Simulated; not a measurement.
# CH5SbSe: one molecule under many settings

Aim: run CH5SbSe under a spread of inputs, and see what each costs and gives.

Program: an electronic-structure code, Gaussian basis. Level of theory: the settings change from run to run. These are calculated values, not measurements.

### Step 1. The relaxed structure

An earlier PBE0-D4 in a triple-zeta def2 set relaxation fixed the geometry. Sb takes a core potential in def2 sets; no spin-orbit term is included.

8 atoms, charge 0, spin multiplicity 1.

Atoms are counted from 1 here; the program's logs count them from 0.

Bond lengths: C1–Sb2 2.157 Å, C1–H4 1.090 Å, C1–H5 1.088 Å, C1–H6 1.091 Å, Sb2–Se3 2.563 Å, Sb2–H7 1.712 Å, Se3–H8 1.468 Å. Angles: Sb2–C1–H4 108.5°, Sb2–C1–H5 110.4°, Sb2–C1–H6 109.0°, H4–C1–H5 109.7°, H4–C1–H6 109.4°, H5–C1–H6 109.8°, C1–Sb2–Se3 96.7°, C1–Sb2–H7 93.1°, Se3–Sb2–H7 92.1°, Sb2–Se3–H8 92.4°.

### Step 2. BCCD(T)/def2-SVP

This run has charge -1, multiplicity 2, correlated electrons set to all.

The input, in.yaml:

```yaml
crystal:
  periodic: [false, false, false]
  atoms:
    - {symbol: C, position_ang: [-0.316125, 1.182637, -0.347680]}
    - {symbol: Sb, position_ang: [0.724334, -0.667687, -0.732292]}
    - {symbol: Se, position_ang: [0.171908, -1.792194, 1.503707]}
    - {symbol: H, position_ang: [0.283495, 1.780805, 0.337701]}
    - {symbol: H, position_ang: [-1.290747, 0.985822, 0.094572]}
    - {symbol: H, position_ang: [-0.438486, 1.723014, -1.288061]}
    - {symbol: H, position_ang: [-0.631155, -1.379989, -1.497728]}
    - {symbol: H, position_ang: [1.589073, -1.889609, 1.873982]}
basis:
  gaussian: {orbitals: def2-SVP}
total_charge: -1
magnetization: {spin_polarized: true, initial_magnetization: 1}
hamiltonian: {xc: {name: HF}}
correlation: {method: bccd_t, electrons: all}
```

Started as:

```sh
$ dft run in.yaml --threads 4 --pin off --events-out ev --progress --plain --max-ram 10444MiB
```

Standard output (excerpt; [...] marks lines left out):

```text
Functional definition: HF
  name "HF"
  cite "Fock, Z. Phys. 61, 126 (1930) doi:10.1007/BF01340294"
  parent pbe
[...]
1048 factors; integrals over basis functions are off by at most 1.2e-3 eV
[...]
mean field -72913.07658831 eV, -2679.5061423619 hartree, gradient 2.5e-6 eV, S^2 0.766853; 6 other end points of the search recorded, 0 dependent functions left out
determinant -72913.07658831 eV, -2679.5061423619 hartree, with singles and doubles -72929.41847904 eV, -2680.1066957696 hartree
determinant -72912.16871092 eV, -2679.4727784834 hartree, with singles and doubles -72928.55227432 eV, -2680.0748633332 hartree
reference -72913.07658831 eV, -2679.5061423619 hartree; 35, 34 occupied and 62, 63 virtual orbitals, 1048 factors
second order -15.54800160 eV of doubles, -0.00000000 eV of singles
cycle   1  -16.31645115 eV  change    2.5e-2 eV  update   5.3e-3
[...]
cycle   9  -16.31303603 eV  change   -3.2e-5 eV  update   8.5e-5
perturbative correction -0.50330968 eV, -0.0184962896 hartree
Total energy: -72929.89293402 eV, -2680.1241316684 hartree
```

It took 42 s on 4 threads of AMD EPYC 9R45, shared host; peak memory 2.8 GiB.

⟨S²⟩ 0.767.

### Step 3. RPA/def2-TZVPP

Options: atoms shaken by 0.03 Å, a point charge of 0.50 e beside it, the search for lower states set to full.

The input, in.yaml:

```yaml
crystal:
  periodic: [false, false, false]
  atoms:
    - {symbol: C, position_ang: [-0.286632, 1.184127, -0.318467]}
    - {symbol: Sb, position_ang: [0.729943, -0.743861, -0.787971]}
    - {symbol: Se, position_ang: [0.116683, -1.839936, 1.559367]}
    - {symbol: H, position_ang: [0.251346, 1.764875, 0.325491]}
    - {symbol: H, position_ang: [-1.262269, 1.025293, 0.086016]}
    - {symbol: H, position_ang: [-0.449382, 1.742313, -1.272257]}
    - {symbol: H, position_ang: [-0.602476, -1.366521, -1.516718]}
    - {symbol: H, position_ang: [1.595992, -1.887301, 1.920756]}
basis:
  gaussian: {orbitals: def2-TZVPP, point_charges: [{charge: 0.50, position_ang: [4.532, 0.842, 0.102]}]}
hamiltonian: {xc: {name: HF}}
correlation: {method: rpa}
scf: {lower_state_search: full}
```

The command is unchanged.

Standard output:

```text
Functional definition: HF
  name "HF"
  cite "Fock, Z. Phys. 61, 126 (1930) doi:10.1007/BF01340294"
  parent pbe
  exchange = exact_x
  correlation = 0
1340 factors; integrals over basis functions are off by at most 1.1e-3 eV
mean field evaluation 1: about -72921.4578 eV, gradient 2.8e1 eV
mean field evaluation 2: about -72921.6245 eV, gradient 2.8e1 eV
mean field evaluation 4: about -72923.9283 eV, gradient 3.0e0 eV
mean field evaluation 8: about -72923.9787 eV, gradient 2.3e-1 eV
mean field evaluation 16: about -72923.9792 eV, gradient 1.9e-6 eV
mean field -72923.97918155 eV, -2679.9068052735 hartree, gradient 1.9e-6 eV, S^2 0.000000; 0 other end points of the search recorded, 0 dependent functions left out
14 core orbitals not correlated: weight in the atoms' cores, before any rotation towards them, 1.000 or more for the frozen orbitals, at most 0.000 for the correlated occupied ones
reference -72923.97918155 eV, -2679.9068052735 hartree; 20, 20 occupied and 165, 165 virtual orbitals, 1340 factors
Total energy: -72948.56723965 eV, -2680.8103997425 hartree
```

Wall time 1.4 s (4 threads of AMD EPYC 9R45, shared host); peak memory 0.47 GiB.

### Step 4. SVWN5/def2-SVPD

Set apart from the defaults: a grid of angular degree 23, relativity set to scalar.

The input, in.yaml:

```yaml
crystal:
  periodic: [false, false, false]
  atoms:
    - {symbol: C, position_ang: [-0.316125, 1.182637, -0.347680]}
    - {symbol: Sb, position_ang: [0.724334, -0.667687, -0.732292]}
    - {symbol: Se, position_ang: [0.171908, -1.792194, 1.503707]}
    - {symbol: H, position_ang: [0.283495, 1.780805, 0.337701]}
    - {symbol: H, position_ang: [-1.290747, 0.985822, 0.094572]}
    - {symbol: H, position_ang: [-0.438486, 1.723014, -1.288061]}
    - {symbol: H, position_ang: [-0.631155, -1.379989, -1.497728]}
    - {symbol: H, position_ang: [1.589073, -1.889609, 1.873982]}
basis:
  gaussian: {orbitals: def2-SVPD, final_grid: {core_spheres: 8, valence_spheres: 7, degree: 23}}
hamiltonian: {xc: {name: SVWN5}, pseudopotentials: {relativity: scalar}}
```

Launched as before.

Standard output:

```text
Functional definition: SVWN5
  name "SVWN5"
  cite "Dirac, Proc. Camb. Phil. Soc. 26, 376 (1930) doi:10.1017/S0305004100016108"
  cite "Slater, Phys. Rev. 81, 385 (1951) doi:10.1103/PhysRev.81.385"
  cite "Vosko, Wilk & Nusair, Can. J. Phys. 58, 1200 (1980) doi:10.1139/p80-159"
  exchange = slater_x
  correlation = vwn5_c
1304 factors; their error is unknown
mean field evaluation 1: about -73472.6573 eV, gradient 5.8e1 eV
mean field evaluation 2: about -73452.4193 eV, gradient 9.1e1 eV
mean field evaluation 4: about -73481.1183 eV, gradient 5.4e0 eV
mean field evaluation 8: about -73481.2323 eV, gradient 1.7e-1 eV
mean field evaluation 16: about -73481.2077 eV, gradient 2.5e-4 eV
mean field -73481.20769947 eV, -2700.3845756040 hartree, gradient 2.0e-5 eV, S^2 0.000000; 0 other end points of the search recorded, 0 dependent functions left out
reference -73481.20775022 eV, -2700.3845774691 hartree; 34, 34 occupied and 99, 99 virtual orbitals, 1304 factors
Total energy: -73481.20775022 eV, -2700.3845774691 hartree
Relativity: scalar
```

It took 0.25 s on 4 threads of AMD EPYC 9R45, shared host.

### Step 5. wB97/def2-TZVPP

Set apart from the defaults: high accuracy.

Changes to in.yaml since step 4:

```diff
@@ -12,3 +12,4 @@
 basis:
-  gaussian: {orbitals: def2-SVPD, final_grid: {core_spheres: 8, valence_spheres: 7, degree: 23}}
-hamiltonian: {xc: {name: SVWN5}, pseudopotentials: {relativity: scalar}}
+  gaussian: {orbitals: def2-TZVPP}
+hamiltonian: {xc: {name: wB97}}
+accuracy: high
```

Launched as before.

Standard output (excerpt; [...] marks lines left out):

```text
Functional definition: wB97
  name "wB97"
  cite "Chai & Head-Gordon, J. Chem. Phys. 128, 084106 (2008) doi:10.1063/1.2834918"
  cite "Becke, J. Chem. Phys. 107, 8554 (1997) doi:10.1063/1.475007"
[...]
  # The coefficients of nought are those of the uniform gas.
[...]
      + integral(e_c_pw_opposite_spin*poly(b97_u_opposite, 1, cos1, cos2, cos3, cos4))
3540 factors; integrals over basis functions are off by at most 1.6e-8 eV
725 factors; integrals over basis functions are off by at most 2.4e-9 eV
[...]
mean field -73011.79267074 eV, -2683.1338914790 hartree, gradient 4.9e-8 eV, S^2 0.000000; 0 other end points of the search recorded, 0 dependent functions left out
reference -73011.79266972 eV, -2683.1338914416 hartree; 34, 34 occupied and 165, 165 virtual orbitals, 3540 factors
Total energy: -73011.79266972 eV, -2683.1338914416 hartree
```

Run time: 7 s. Hardware: 4 threads of AMD EPYC 9R45, shared host; peak memory 1.4 GiB.

### Step 6. wB97/ANO-RCC-VTZP

This run has atoms shaken by 0.08 Å, relativity set to scalar, the search for lower states set to light.

The input, in.yaml:

```yaml
crystal:
  periodic: [false, false, false]
  atoms:
    - {symbol: C, position_ang: [-0.522280, 1.119724, -0.412163]}
    - {symbol: Sb, position_ang: [0.690038, -0.596206, -0.713400]}
    - {symbol: Se, position_ang: [0.190778, -1.773865, 1.586455]}
    - {symbol: H, position_ang: [0.194111, 1.717055, 0.338535]}
    - {symbol: H, position_ang: [-1.273710, 1.059384, 0.221576]}
    - {symbol: H, position_ang: [-0.417240, 1.551308, -1.332322]}
    - {symbol: H, position_ang: [-0.449421, -1.362589, -1.437734]}
    - {symbol: H, position_ang: [1.728905, -1.826827, 1.787740]}
basis:
  gaussian: {orbitals: ANO-RCC-VTZP}
hamiltonian: {xc: {name: wB97}, pseudopotentials: {relativity: scalar}}
scf: {lower_state_search: light}
```

Launched as before.

Standard output (excerpt; [...] marks lines left out):

```text
Functional definition: wB97
  name "wB97"
  cite "Chai & Head-Gordon, J. Chem. Phys. 128, 084106 (2008) doi:10.1063/1.2834918"
  cite "Becke, J. Chem. Phys. 107, 8554 (1997) doi:10.1063/1.475007"
[...]
  # The coefficients of nought are those of the uniform gas.
[...]
      + integral(e_c_pw_opposite_spin*poly(b97_u_opposite, 1, cos1, cos2, cos3, cos4))
1578 factors; their error is unknown
482 factors; integrals over basis functions are off by at most 7.0e-5 eV
[...]
mean field -243612.37930913 eV, -8952.5898132092 hartree, gradient 8.9e-5 eV, S^2 0.000000; 0 other end points of the search recorded, 0 dependent functions left out
reference -243612.37929169 eV, -8952.5898125682 hartree; 48, 48 occupied and 163, 163 virtual orbitals, 1578 factors
Total energy: -243612.37929169 eV, -8952.5898125682 hartree
Relativity: scalar
```

It took 4.4 s on 4 threads of AMD EPYC 9R45, shared host; peak memory 0.68 GiB.

### Step 7. revPBE0/def2-mTZVP

Set apart from the defaults: multiplicity 3, high accuracy, the search for lower states set to full.

The input, in.yaml:

```yaml
crystal:
  periodic: [false, false, false]
  atoms:
    - {symbol: C, position_ang: [-0.316125, 1.182637, -0.347680]}
    - {symbol: Sb, position_ang: [0.724334, -0.667687, -0.732292]}
    - {symbol: Se, position_ang: [0.171908, -1.792194, 1.503707]}
    - {symbol: H, position_ang: [0.283495, 1.780805, 0.337701]}
    - {symbol: H, position_ang: [-1.290747, 0.985822, 0.094572]}
    - {symbol: H, position_ang: [-0.438486, 1.723014, -1.288061]}
    - {symbol: H, position_ang: [-0.631155, -1.379989, -1.497728]}
    - {symbol: H, position_ang: [1.589073, -1.889609, 1.873982]}
basis:
  gaussian: {orbitals: def2-mTZVP}
magnetization: {spin_polarized: true, initial_magnetization: 2}
hamiltonian: {xc: {name: revPBE0}}
accuracy: high
scf: {lower_state_search: full}
```

Launched as before.

Standard output (excerpt; [...] marks lines left out):

```text
Functional definition: revPBE0
  name "revPBE0"
  cite "Zhang & Yang, Phys. Rev. Lett. 80, 890 (1998) doi:10.1103/PhysRevLett.80.890"
  cite "Adamo & Barone, J. Chem. Phys. 110, 6158 (1999) doi:10.1063/1.478522"
  cite "Perdew, Burke & Ernzerhof, Phys. Rev. Lett. 77, 3865 (1996) doi:10.1103/PhysRevLett.77.3865"
[...]
2177 factors; integrals over basis functions are off by at most 6.5e-9 eV
[...]
mean field -72999.11853738 eV, -2682.6681256689 hartree, gradient 6.6e-8 eV, S^2 2.007380; 13 other end points of the search recorded, 0 dependent functions left out
reference -72999.11854104 eV, -2682.6681258035 hartree; 35, 33 occupied and 71, 73 virtual orbitals, 2177 factors
Total energy: -72999.11854104 eV, -2682.6681258035 hartree
```

Wall time 11 s (4 threads of AMD EPYC 9R45, shared host); peak memory 0.79 GiB.

⟨S²⟩ 2.007.

### Step 8. r2SCANh/def2-TZVPP

This run has charge -1, multiplicity 2, atoms shaken by 0.08 Å, D4 dispersion, relativity set to none, high accuracy.

The input, in.yaml:

```yaml
crystal:
  periodic: [false, false, false]
  atoms:
    - {symbol: C, position_ang: [-0.339351, 1.260854, -0.331489]}
    - {symbol: Sb, position_ang: [0.693492, -0.654379, -0.727440]}
    - {symbol: Se, position_ang: [0.054550, -1.706943, 1.497385]}
    - {symbol: H, position_ang: [0.379650, 1.682186, 0.269837]}
    - {symbol: H, position_ang: [-1.170263, 1.062607, 0.112681]}
    - {symbol: H, position_ang: [-0.465149, 1.833917, -1.374766]}
    - {symbol: H, position_ang: [-0.496524, -1.319173, -1.581015]}
    - {symbol: H, position_ang: [1.703851, -1.817812, 1.896108]}
basis:
  gaussian: {orbitals: def2-TZVPP}
total_charge: -1
magnetization: {spin_polarized: true, initial_magnetization: 1}
hamiltonian: {xc: {name: r2SCANh}, dispersion: d4, pseudopotentials: {relativity: none}}
accuracy: high
output: {forces: true}
```

The command is unchanged.

Standard output (excerpt; [...] marks lines left out):

```text
Functional definition: r2SCANh
  name "r2SCANh"
  cite "Bursch, Neugebauer, Ehlert & Grimme, J. Chem. Phys. 156, 134105 (2022) doi:10.1063/5.0086040"
  cite "Furness, Kaplan, Ning, Perdew & Sun, J. Phys. Chem. Lett. 11, 8208 (2020) doi:10.1021/acs.jpclett.0c02405"
  cite "Furness, Kaplan, Ning, Perdew & Sun, J. Phys. Chem. Lett. 11, 9248 (2020) doi:10.1021/acs.jpclett.0c03077"
  parent r2scan
[...]
3515 factors; integrals over basis functions are off by at most 2.4e-8 eV
[...]
mean field -73006.37367035 eV, -2682.9347468880 hartree, gradient 5.5e-8 eV, S^2 0.757858; 6 other end points of the search recorded, 0 dependent functions left out
[...]
reference -73006.37367431 eV, -2682.9347470333 hartree; 35, 34 occupied and 164, 165 virtual orbitals, 3515 factors
Total energy: -73006.42829821 eV, -2682.9367544247 hartree
Atom 0 at    -0.339351     1.260854    -0.331489 Å, force     3.650464     0.604115    -6.301681 eV/Å
Atom 1 at     0.693492    -0.654379    -0.727440 Å, force     2.737879     2.009105    -2.460879 eV/Å
Atom 2 at     0.054550    -1.706943     1.497385 Å, force     1.458347    -1.335513     3.618570 eV/Å
Atom 3 at     0.379650     1.682186     0.269837 Å, force     1.333733     1.482580     1.375500 eV/Å
Atom 4 at    -1.170263     1.062607     0.112681 Å, force    -5.312308    -0.948930     2.811605 eV/Å
Atom 5 at    -0.465149     1.833917    -1.374766 Å, force     0.252837    -1.235972     2.565772 eV/Å
Atom 6 at    -0.496524    -1.319173    -1.581015 Å, force    -1.471150    -0.799115    -0.804810 eV/Å
Atom 7 at     1.703851    -1.817812     1.896108 Å, force    -2.649802     0.223731    -0.804078 eV/Å
Dipole moment:    -0.062843     0.112235     0.041826 e Å
```

Wall time 28 s (4 threads of AMD EPYC 9R45, shared host); peak memory 1.7 GiB.

Largest force 7.308 eV/Å, ⟨S²⟩ 0.758.

### Step 9. PBEsol/def2-TZVP

Set apart from the defaults: D4 dispersion, relativity set to none, high accuracy.

The input, in.yaml:

```yaml
crystal:
  periodic: [false, false, false]
  atoms:
    - {symbol: C, position_ang: [-0.316125, 1.182637, -0.347680]}
    - {symbol: Sb, position_ang: [0.724334, -0.667687, -0.732292]}
    - {symbol: Se, position_ang: [0.171908, -1.792194, 1.503707]}
    - {symbol: H, position_ang: [0.283495, 1.780805, 0.337701]}
    - {symbol: H, position_ang: [-1.290747, 0.985822, 0.094572]}
    - {symbol: H, position_ang: [-0.438486, 1.723014, -1.288061]}
    - {symbol: H, position_ang: [-0.631155, -1.379989, -1.497728]}
    - {symbol: H, position_ang: [1.589073, -1.889609, 1.873982]}
basis:
  gaussian: {orbitals: def2-TZVP}
hamiltonian: {xc: {name: PBEsol}, dispersion: d4, pseudopotentials: {relativity: none}}
accuracy: high
output: {forces: true}
```

Same command.

Standard output (excerpt; [...] marks lines left out):

```text
Functional definition: PBEsol
  name "PBEsol"
  cite "Perdew et al., Phys. Rev. Lett. 100, 136406 (2008) doi:10.1103/PhysRevLett.100.136406"
  cite "Perdew, Burke & Ernzerhof, Phys. Rev. Lett. 77, 3865 (1996) doi:10.1103/PhysRevLett.77.3865"
  parent pbesol
[...]
2932 factors; integrals over basis functions are off by at most 4.7e-9 eV
[...]
mean field -72939.44317175 eV, -2680.4750964314 hartree, gradient 2.7e-8 eV, S^2 0.000000; 0 other end points of the search recorded, 0 dependent functions left out
[...]
reference -72939.44317540 eV, -2680.4750965658 hartree; 34, 34 occupied and 125, 125 virtual orbitals, 2932 factors
Total energy: -72939.50549717 eV, -2680.4773868486 hartree
Atom 0 at    -0.316125     1.182637    -0.347680 Å, force     0.072389    -0.179113    -0.039620 eV/Å
Atom 1 at     0.724334    -0.667687    -0.732292 Å, force     0.268241     0.021768     0.025856 eV/Å
Atom 2 at     0.171908    -1.792194     1.503707 Å, force    -0.291885    -0.018582    -0.016186 eV/Å
Atom 3 at     0.283495     1.780805     0.337701 Å, force     0.194565     0.161808     0.204693 eV/Å
Atom 4 at    -1.290747     0.985822     0.094572 Å, force    -0.296753    -0.068384     0.133454 eV/Å
Atom 5 at    -0.438486     1.723014    -1.288061 Å, force    -0.034024     0.152222    -0.289631 eV/Å
Atom 6 at    -0.631155    -1.379989    -1.497728 Å, force    -0.165905    -0.067251    -0.059684 eV/Å
Atom 7 at     1.589073    -1.889609     1.873982 Å, force     0.253373    -0.002468     0.041118 eV/Å
Dipole moment:     0.106558     0.261498    -0.183988 e Å
```

Run time: 2.5 s. Hardware: 4 threads of AMD EPYC 9R45, shared host; peak memory 0.6 GiB.

Largest force 0.332 eV/Å, dipole 1.62 D.

### Step 10. The runs in one table

```tsv
level	charge	multiplicity	geometry	functions	energy (eV)	time
BCCD(T)/def2-SVP	-1	2	relaxed	97	-72929.893	42 s
RPA/def2-TZVPP	0	1	shaken, point charge	199	-72948.567	1.4 s
SVWN5/def2-SVPD	0	1	relaxed	133	-73481.208	0.25 s
wB97/def2-TZVPP	0	1	relaxed	199	-73011.793	7 s
wB97/ANO-RCC-VTZP	0	1	shaken	211	-243612.379	4.4 s
revPBE0/def2-mTZVP	0	3	relaxed	106	-72999.119	11 s
r2SCANh/def2-TZVPP	-1	2	shaken	199	-73006.428	28 s
PBEsol/def2-TZVP	0	1	relaxed	159	-72939.505	2.5 s
```

### Step 11. What came out

| quantity | value |
| --- | --- |
| runs | 8 |
| quickest | SVWN5/def2-SVPD, 0.25 s |
| slowest | BCCD(T)/def2-SVP, 42 s |
| spread of total energies, same state and geometry | 541.7 eV |

In words: Run time spans a factor of 166, from SVWN5/def2-SVPD to BCCD(T)/def2-SVP. The jobs differ in tasks and options as well as level. Some of these runs are scalar-relativistic and others not, which shifts the totals of all-electron atoms past neon by several eV an atom and more; core potentials, where a basis has them, take the core out of the total altogether. At the PBE0-D4/def2-TZVP geometry and in the same state, the sound runs without point charges leave forces up to 0.33 eV/Å (PBEsol/def2-TZVP).
